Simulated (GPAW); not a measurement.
# LaBi (Fm-3m) in GPAW: settings compared

Levels: TASK, LDA. Tasks: equation of state, band structure.

Everything below comes from runs of GPAW 26.7.0. Logs are shortened: lines on timing, memory, paths and dates and some standing lists are left out, and cuts for length are marked. The log counts tension as positive stress, the text compression.

### Step 1. Starting point

Symmetry: Fm-3m, No. 225, cubic system. The conventional cell has a = 6.565 Å, b = 6.565 Å, c = 6.565 Å, α = 90.00°, β = 90.00°, γ = 90.00°. Bi (site symmetry m-3m) has 6 La at 3.28 Å as nearest neighbours. La (site symmetry m-3m) is surrounded by 6 Bi at 3.28 Å.

### Step 2. Equation of state, TASK

File run.py:

```python
from ase.eos import EquationOfState
from ase.io import Trajectory, read
from ase.units import GPa
from gpaw import GPAW, PW

atoms = read('LaBi.xyz')

traj = Trajectory('eos.traj', 'w')
volumes, energies = [], []
for x in [0.94, 0.96, 0.98, 1.0, 1.02, 1.04, 1.06]:
    a = atoms.copy()
    a.set_cell(atoms.cell * x**(1 / 3), scale_atoms=True)
    calc = GPAW(mode=PW(800),
                xc='MGGA_X_TASK+LDA_C_PW',
                kpts={'size': (6, 6, 6), 'gamma': True},
                occupations={'name': 'fermi-dirac', 'width': 0.05},
                nbands=27,
                convergence={'density': 1e-05, 'energy': 1e-05},
                maxiter=150,
                txt=f'eos-{x:.2f}.txt')
    a.calc = calc
    energies.append(a.get_potential_energy(force_consistent=True))
    volumes.append(a.get_volume())
    p = -a.get_stress()[:3].mean() / GPa
    calc.write(f'eos-{x:.2f}.gpw')
    traj.write(a)
    print(f'{x:.2f} {volumes[-1]:10.4f} A^3 {energies[-1]:14.6f} eV {p:9.3f} GPa', flush=True)

v0, e0, B = EquationOfState(volumes, energies, eos='birchmurnaghan').fit()
print(f'V0 = {v0:.4f} A^3, E0 = {e0:.6f} eV, B0 = {B / GPa:.2f} GPa')
```

File LaBi.xyz:

```xyz
2
Lattice="0.0000000000 3.2825000000 3.2825000000 3.2825000000 0.0000000000 3.2825000000 3.2825000000 3.2825000000 0.0000000000" Properties=species:S:1:pos:R:3 pbc="T T T"
Bi     3.2825000000      3.2825000000      3.2825000000
La     0.0000000000      0.0000000000      0.0000000000
```

Potentials or basis: GPAW PAW data sets (gpaw-data 1.2.1), pw.

Started as:

```bash
> OMP_NUM_THREADS=1 python run.py
```

Standard output:

```text
__  _  _
 | _ |_)|_||  |
 |__||  | ||/\| - 26.7.0

Input parameters:
  mode=PW(ecut=800.0),
  convergence={'density': 1e-05, 'energy': 1e-05},
  kpts=MonkhorstPack(size=(6, 6, 6), gamma=True),
  maxiter=150,
  nbands=27,
  occupations=Occupations(name='fermi-dirac', width=0.05),
  xc=XC(name='MGGA_X_TASK+LDA_C_PW')

Diagonalizing LCAO Hamiltonian
Converting LCAO to pw mode

                 Bi

       La

Atoms  # Å, Bohr magnetons
|   | symbol |        x |        y |        z |    initial magnetic moments |
|---|--------|----------|----------|----------|-----------------------------|
| 0 |     Bi | 3.215491 | 3.215491 | 3.215491 | ( 0.0000,  0.0000,  0.0000) |
| 1 |     La | 0.000000 | 0.000000 | 0.000000 | ( 0.0000,  0.0000,  0.0000) |

Unit cell  # Å
| periodic |        x |        y |        z |  lengths |    angles |
|----------|----------|----------|----------|----------|-----------|
|      yes | 0.000000 | 3.215491 | 3.215491 | 4.547392 | 60.000000 |
|      yes | 3.215491 | 0.000000 | 3.215491 | 4.547392 | 60.000000 |
|      yes | 3.215491 | 3.215491 | 0.000000 | 4.547392 | 60.000000 |

Number of symmetries: 48
Symmetry operations  # r_c * U_cc + t_c -> r_c
|    | kind |            matrix            |
|----|------|------------------------------|
|  0 |  σ   |  1, 0, 0,  1, 0,-1,  1,-1, 0 |
|  1 |  C2  |  1, 0, 0,  1,-1, 0,  1, 0,-1 |
|  2 |  E   |  1, 0, 0,  0, 1, 0,  0, 0, 1 |
|  3 |  σ   |  1, 0, 0,  0, 0, 1,  0, 1, 0 |
|  4 |  C4  |  1, 0,-1,  1, 0, 0,  1,-1, 0 |
|  5 |  S6  |  1, 0,-1,  1,-1, 0,  1, 0, 0 |
|  6 |  σ   |  1, 0,-1,  0, 1,-1,  0, 0,-1 |
|  7 |  C3  |  1, 0,-1,  0, 0,-1,  0, 1,-1 |
|  8 |  S6  |  1,-1, 0,  1, 0, 0,  1, 0,-1 |
|  9 |  C4  |  1,-1, 0,  1, 0,-1,  1, 0, 0 |
| 10 |  C3  |  1,-1, 0,  0,-1, 1,  0,-1, 0 |
| 11 |  σ   |  1,-1, 0,  0,-1, 0,  0,-1, 1 |
| 12 |  σ   |  0, 1, 0,  1, 0, 0,  0, 0, 1 |
| 13 |  C4  |  0, 1, 0,  0, 1,-1, -1, 1, 0 |
| 14 |  C3  |  0, 1, 0,  0, 0, 1,  1, 0, 0 |
| 15 |  S6  |  0, 1, 0, -1, 1, 0,  0, 1,-1 |
| 16 |  C2  |  0, 1,-1,  1, 0,-1,  0, 0,-1 |
| 17 |  σ   |  0, 1,-1,  0, 1, 0, -1, 1, 0 |
| 18 |  S4  |  0, 1,-1,  0, 0,-1,  1, 0,-1 |
| 19 |  C4  |  0, 1,-1, -1, 1, 0,  0, 1, 0 |
| 20 |  C3  |  0, 0, 1,  1, 0, 0,  0, 1, 0 |
| 21 |  σ   |  0, 0, 1,  0, 1, 0,  1, 0, 0 |
| 22 |  S6  |  0, 0, 1,  0,-1, 1, -1, 0, 1 |
| 23 |  C4  |  0, 0, 1, -1, 0, 1,  0,-1, 1 |
| 24 |  S4  |  0, 0,-1,  1, 0,-1,  0, 1,-1 |
| 25 |  C3  |  0, 0,-1,  0, 1,-1,  1, 0,-1 |
| 26 |  C2  |  0, 0,-1,  0,-1, 0, -1, 0, 0 |
| 27 |  S6  |  0, 0,-1, -1, 0, 0,  0,-1, 0 |
| 28 |  S4  |  0,-1, 1,  1,-1, 0,  0,-1, 0 |
| 29 |  C4  |  0,-1, 1,  0, 0, 1, -1, 0, 1 |
| 30 |  C2  |  0,-1, 1,  0,-1, 0,  1,-1, 0 |
| 31 |  σ   |  0,-1, 1, -1, 0, 1,  0, 0, 1 |
| 32 |  C3  |  0,-1, 0,  1,-1, 0,  0,-1, 1 |
| 33 |  S6  |  0,-1, 0,  0, 0,-1, -1, 0, 0 |
| 34 |  S4  |  0,-1, 0,  0,-1, 1,  1,-1, 0 |
| 35 |  C2  |  0,-1, 0, -1, 0, 0,  0, 0,-1 |
| 36 |  C2  | -1, 1, 0,  0, 1, 0,  0, 1,-1 |
| 37 |  S6  | -1, 1, 0,  0, 1,-1,  0, 1, 0 |
| 38 |  S4  | -1, 1, 0, -1, 0, 1, -1, 0, 0 |
| 39 |  C3  | -1, 1, 0, -1, 0, 0, -1, 0, 1 |
| 40 |  S6  | -1, 0, 1,  0, 0, 1,  0,-1, 1 |
| 41 |  C2  | -1, 0, 1,  0,-1, 1,  0, 0, 1 |
| 42 |  C3  | -1, 0, 1, -1, 1, 0, -1, 0, 0 |
| 43 |  S4  | -1, 0, 1, -1, 0, 0, -1, 1, 0 |
| 44 |  C2  | -1, 0, 0,  0, 0,-1,  0,-1, 0 |
| 45 |  i   | -1, 0, 0,  0,-1, 0,  0, 0,-1 |
| 46 |  σ   | -1, 0, 0, -1, 1, 0, -1, 0, 1 |
| 47 |  C2  | -1, 0, 0, -1, 0, 1, -1, 1, 0 |

BZ-sampling:
  Number of BZ points: 216
  Number of IBZ points: 16

  Monkhorst-Pack size: [6, 6, 6]
  Monkhorst-Pack shift: [0.08333333333333333, 0.08333333333333333, 0.08333333333333333]

K-points  # in reciprocal-cell coordinates
|     |                                coordinates |     weight |
|-----|--------------------------------------------|------------|
|   0 | (  0.00000000,   0.00000000,   0.00000000) | 0.00462963 |
|   1 | (  0.16666667,   0.16666667,   0.00000000) | 0.02777778 |
|   2 | (  0.16666667,   0.16666667,   0.16666667) | 0.03703704 |
|   3 | (  0.33333333,   0.16666667,   0.16666667) | 0.05555556 |
|   4 | (  0.33333333,   0.33333333,  -0.33333333) | 0.05555556 |
|   5 | (  0.33333333,   0.33333333,   0.00000000) | 0.02777778 |
|   6 | (  0.33333333,   0.33333333,   0.16666667) | 0.11111111 |
|   7 | (  0.33333333,   0.33333333,   0.33333333) | 0.03703704 |
|   8 | (  0.50000000,   0.33333333,  -0.33333333) | 0.11111111 |
|   9 | (  0.50000000,   0.33333333,  -0.16666667) | 0.05555556 |
| ... |                                            |            |
|  15 | (  0.50000000,   0.50000000,   0.50000000) | 0.01851852 |

Plane wave coefficients: 3479
Cutoff: 800.0 eV

Spin-components: 1 (collinear spins)
Bands:           27
Projectors:      14
Spin-degeneracy: 2
Datatype:        complex128

Parallelization:
  kpt:    1
  domain: 1
  band:   1

Density:
  Valence electrons: 26.0
  Components: 1
  Grid points: [30 30 30]
  Charge: 0.0  # |e|

Potential:
  Grid points: [30 30 30]

species:
  Bi:
    name:    Bismuth
    Z:       83.0
    valence: 15
    core:    68
    charge:  0.0  # [|e|]
    compensation charges:
      type: gauss
      rc: 0.38  # [Å]
      lmax: 2
    cutoffs:
      filter: 2.23  # [Å]
      core: 2.33  # [Å]
    projectors
    | kind |    occ | energy [eV] | rcut [Å] |
    |------|--------|-------------|----------|
    |   6s |  2.000 |     -14.385 |    1.286 |
    |   6p |  3.000 |      -4.580 |    1.275 |
    |   5d | 10.000 |     -27.119 |    1.349 |
    |    s |        |      12.827 |    1.286 |
    |    p |        |      22.631 |    1.275 |
    |    d |        |       0.093 |    1.349 |

    Using partial waves for Bi as LCAO basis

  La:
    name:    Lanthanum
    Z:       57.0
    valence: 11
    core:    46
    charge:  0.0  # [|e|]
    compensation charges:
      type: gauss
      rc: 0.35  # [Å]
      lmax: 2
    cutoffs:
      filter: 1.17  # [Å]
      core: 2.19  # [Å]
    projectors
    | kind |    occ | energy [eV] | rcut [Å] |
    |------|--------|-------------|----------|
    |   5s |  2.000 |     -38.923 |    1.164 |
    |   6s |  2.000 |      -3.679 |    1.164 |
    |   5p |  6.000 |     -22.400 |    1.164 |
    |   6p |  0.000 |      -1.352 |    1.164 |
    |   5d |  1.000 |      -3.090 |    1.164 |
    |   4f |  0.000 |      -4.340 |    1.164 |
    |    d |        |      24.122 |    1.164 |
    |    f |        |      22.872 |    1.164 |

    Using partial waves for La as LCAO basis

Reference energy: -815961.505674  # eV

eigensolver:
  PPCG
  Converge bands: occupied
  niter=2

density mixing:
  MSR1-Mixer
  Pratt-step length: 0.05
  Maximum mixing coefficient: 0.75
  Old densities: 10
  SVD Regularization: 0.005
  Good broyden scale: 1.0
  Trust region scale: 1.0
  Backstep threshold: 4.0
  History deletion threshold: 6.0
  Fourier metric: weight=20.0, sigma=0.015

occupation numbers:
  Fermi-Dirac:
    width: 0.0500  # eV

poisson solver:
  ecut: 6400.0  # eV

xc functional:
  name: MGGA_X_TASK+LDA_C_PW with 2 nearest neighbor stencil

convergence criteria:
- Maximum integral of absolute [dens]ity change: 1e-05 electrons / valence electron
- Maximum [total energy] change in last 3 cyles: 1e-05 eV / valence electron
- Maximum integral of absolute [eigenst]ate change: 4e-08 eV^2 / valence electron
maximum number of iterations: 150

SCF iterations
|iter     | |      energy | eigst |  dens |
|---------|-|-------------|-------|-------|
|iter:   1| |   68.286568 | -0.01 |       |
|iter:   2| |   89.119725 | -0.98 | -1.37 |
|iter:   3| |   89.252277 | -1.77 | -1.26 |
|iter:   4| |   89.139767 | -2.03 | -1.47 |
|iter:   5| |   89.082877 | -2.23 | -1.65 |
|iter:   6| |   89.056888 | -2.36 | -1.79 |
|iter:   7| |   89.052475 | -3.37 | -2.02 |
|iter:   8| |   89.054622 | -3.51 | -2.07 |
|iter:   9| |   89.054489 | -5.08 | -2.21 |
|iter:  10| |   89.055226 | -4.77 | -2.25 |
|iter:  11| |   89.056376 | -3.82 | -2.38 |
|iter:  12| |   89.056377 | -4.97 | -3.16 |
|iter:  13| |   89.056367c| -5.77 | -3.90 |
|iter:  14| |   89.056361c| -6.30 | -4.33 |
|iter:  15| |   89.056361c| -7.45c| -4.92 |
|iter:  16| |   89.056361c| -7.20 | -5.21c|
|iter:  17| |   89.056360c| -7.60c| -5.62c|

Converged in 17 steps
Energy contributions relative to reference atoms: (reference = -815961.505674)

Energy contributions:
  Kinetic:          40.201424
  Coulomb:         -34.231710
  Zero:             -1.580008
  External:          0.000000
  Xc:               84.667637
  Entropy:          -0.001967
  Spinorbit:         0.000000
  ----------------------------
  Free energy:      89.055377
  Extrapolated:     89.056360

dipole moment: (-41.061245, -41.061245, -41.061245)  # |e|*Ang

Fermi level: 8.783
Eigenvalues  # (at kpt = [0.000, 0.000, 0.000])
| band index |      eig [eV] | occ [0-2] |
|------------|---------------|-----------|
|          0 |       -26.548 |     2.000 |
|        ... |               |           |
|          2 |       -14.455 |     2.000 |
|          3 |       -14.402 |     2.000 |
|          4 |       -14.402 |     2.000 |
|          5 |       -14.402 |     2.000 |
|          6 |        -9.172 |     2.000 |
|          7 |        -9.172 |     2.000 |
|          8 |        -9.172 |     2.000 |
|          9 |        -3.282 |     2.000 |
|         10 |         8.799 |     0.846 |
|         11 |         8.799 |     0.846 |
|         12 |         8.799 |     0.846 |
|         13 |        10.508 |     0.000 |
|         14 |        10.508 |     0.000 |
|         15 |        10.508 |     0.000 |
|         16 |        11.219 |     0.000 |
|         17 |        11.248 |     0.000 |
|        ... |               |           |
|         26 |        16.687 |     0.000 |

No gap
No difference between direct/indirect transitions

Stress tensor  # eV/Ang^3
|         x |         y |         z |
|-----------|-----------|-----------|
| -0.080576 |  0.000000 |  0.000000 |
|  0.000000 | -0.080576 | -0.000000 |
|  0.000000 | -0.000000 | -0.080576 |

# Writing to eos-0.94.gpw (mode='')
```

Run time: 5.8 min. Hardware: 1 thread of AMD EPYC 9R45 (Zen 5), shared host; peak memory 4.8 GiB.

Results:

- Equilibrium volume: 41.00 Å³/atom (rough: see the caveat)
- Bulk modulus: 41 GPa (rough)

Energy against volume, from the lowest point:
```
volume (Å³/atom)  energy (meV/atom)
          33.246             219.39
          33.954             166.26
          34.661             120.63
          35.368              81.67
          36.076              48.91
          36.783              21.85
          37.490               0.00
```

Caveat: one-centre terms of the f shell are cut off; the minimum lies near or beyond the end of the volumes run; the PAW data sets were made with another functional, which shifts forces and pressure a little; spin-orbit coupling is left out, which moves the levels of the heavy elements.

### Step 3. Band structure, LDA, spin-orbit coupling, no magnetisation

File run.py:

```python
import numpy as np
from ase.dft.bandgap import bandgap
from ase.io import read, write
from ase.units import GPa
from gpaw import GPAW, PW
from gpaw.spinorbit import soc_eigenstates

atoms = read('POSCAR')

calc = GPAW(mode=PW(800),
            xc='LDA',
            kpts={'size': (6, 6, 6), 'gamma': True},
            occupations={'name': 'fermi-dirac', 'width': 0.05},
            nbands=27,
            convergence={'density': 1e-05, 'energy': 1e-05},
            maxiter=150,
            txt='gpaw.txt')
atoms.calc = calc
energy = atoms.get_potential_energy()
forces = atoms.get_forces()
stress = atoms.get_stress()
calc.write('gs.gpw')
write('result.traj', atoms)
print(f'Energy: {energy:.6f} eV')
print('Forces (eV/A):')
print(forces.round(4))
print('Stress (GPa):', (stress / GPa).round(3))
print('Fermi level:', round(calc.get_fermi_level(), 4), 'eV')
print(f'Gap: {bandgap(calc)[0]:.4f} eV, direct: {bandgap(calc, direct=True)[0]:.4f} eV')

path = atoms.cell.bandpath('GXWKGLUWLK,UX', npoints=60, eps=1e-4)
bs_calc = calc.fixed_density(kpts=path, symmetry='off', nbands=43,
                             convergence={'bands': 'CBM+6.0', 'eigenstates': 1e-6}, txt='bands.txt')
bs = bs_calc.band_structure()
bs.write('bs.json')
print(f'Gap on the path: {bandgap(bs_calc)[0]:.4f} eV')

soc = soc_eigenstates(bs_calc, theta=90, phi=45)
np.savetxt('soc_bands.dat', soc.eigenvalues(), fmt='%.4f')
mesh = soc_eigenstates('gs.gpw', theta=90, phi=45)
np.savetxt('soc_mesh.dat', mesh.eigenvalues(), fmt='%.4f')
print('Fermi level with spin-orbit coupling:', round(mesh.fermi_level, 4), 'eV')
```

File POSCAR:

```
LaBi
1.0
    0.0000000000      3.2825000000      3.2825000000
    3.2825000000      0.0000000000      3.2825000000
    3.2825000000      3.2825000000      0.0000000000
Bi La
1 1
Direct
    0.5000000000      0.5000000000      0.5000000000
    0.0000000000      0.0000000000      0.0000000000
```

Potentials or basis: the program's PAW data sets (release 1.2.1) made for this functional, pw.

Started as:

```bash
> OMP_NUM_THREADS=1 python run.py
```

It took 43 s on 1 thread of AMD EPYC 9R45 (Zen 5), shared host; peak memory 0.56 GiB.

Results (log left out):

```yaml
Free_energy: -12.9805 eV
Pressure: -1.5 GPa
Band_gap_along_the_path: none (metal or under the smearing width)
```

Levels at the corners of the path, in eV from the Fermi level:
| point | band 23 | band 24 | band 25 | band 26 | band 27 | band 28 | band 29 | band 30 |
| --- | --- | --- | --- | --- | --- | --- | --- | --- |
| Γ | 0.44 | 0.44 | 0.44 | 0.44 | 0.82 | 0.82 | 0.82 | 0.82 |
| X | -1.02 | -1.02 | -0.60 | -0.60 | 0.05 | 0.05 | 1.44 | 1.44 |
| W | -1.49 | -1.49 | -1.49 | -1.49 | 1.15 | 1.15 | 1.23 | 1.23 |
| K | -1.71 | -1.71 | -1.08 | -1.08 | 0.63 | 0.63 | 1.42 | 1.42 |
| Γ | 0.44 | 0.44 | 0.44 | 0.44 | 0.82 | 0.82 | 0.82 | 0.82 |
| L | -2.35 | -2.35 | -1.54 | -1.54 | 1.29 | 1.29 | 1.43 | 1.43 |
| U | -1.71 | -1.71 | -1.08 | -1.08 | 0.63 | 0.63 | 1.42 | 1.42 |
| W | -1.49 | -1.49 | -1.49 | -1.49 | 1.15 | 1.15 | 1.23 | 1.23 |
| L | -2.35 | -2.35 | -1.54 | -1.54 | 1.29 | 1.29 | 1.43 | 1.43 |
| K | -1.71 | -1.71 | -1.08 | -1.08 | 0.63 | 0.63 | 1.42 | 1.42 |
| U | -1.71 | -1.71 | -1.08 | -1.08 | 0.63 | 0.63 | 1.42 | 1.42 |
| X | -1.02 | -1.02 | -0.60 | -0.60 | 0.05 | 0.05 | 1.44 | 1.44 |

Caveat: one-centre terms of the f shell are cut off; spin-orbit coupling was added after a scalar SCF, so levels and gaps hold it while energy, forces, pressure and moments don't; this program's spin-orbit splittings come out too wide for heavy elements.
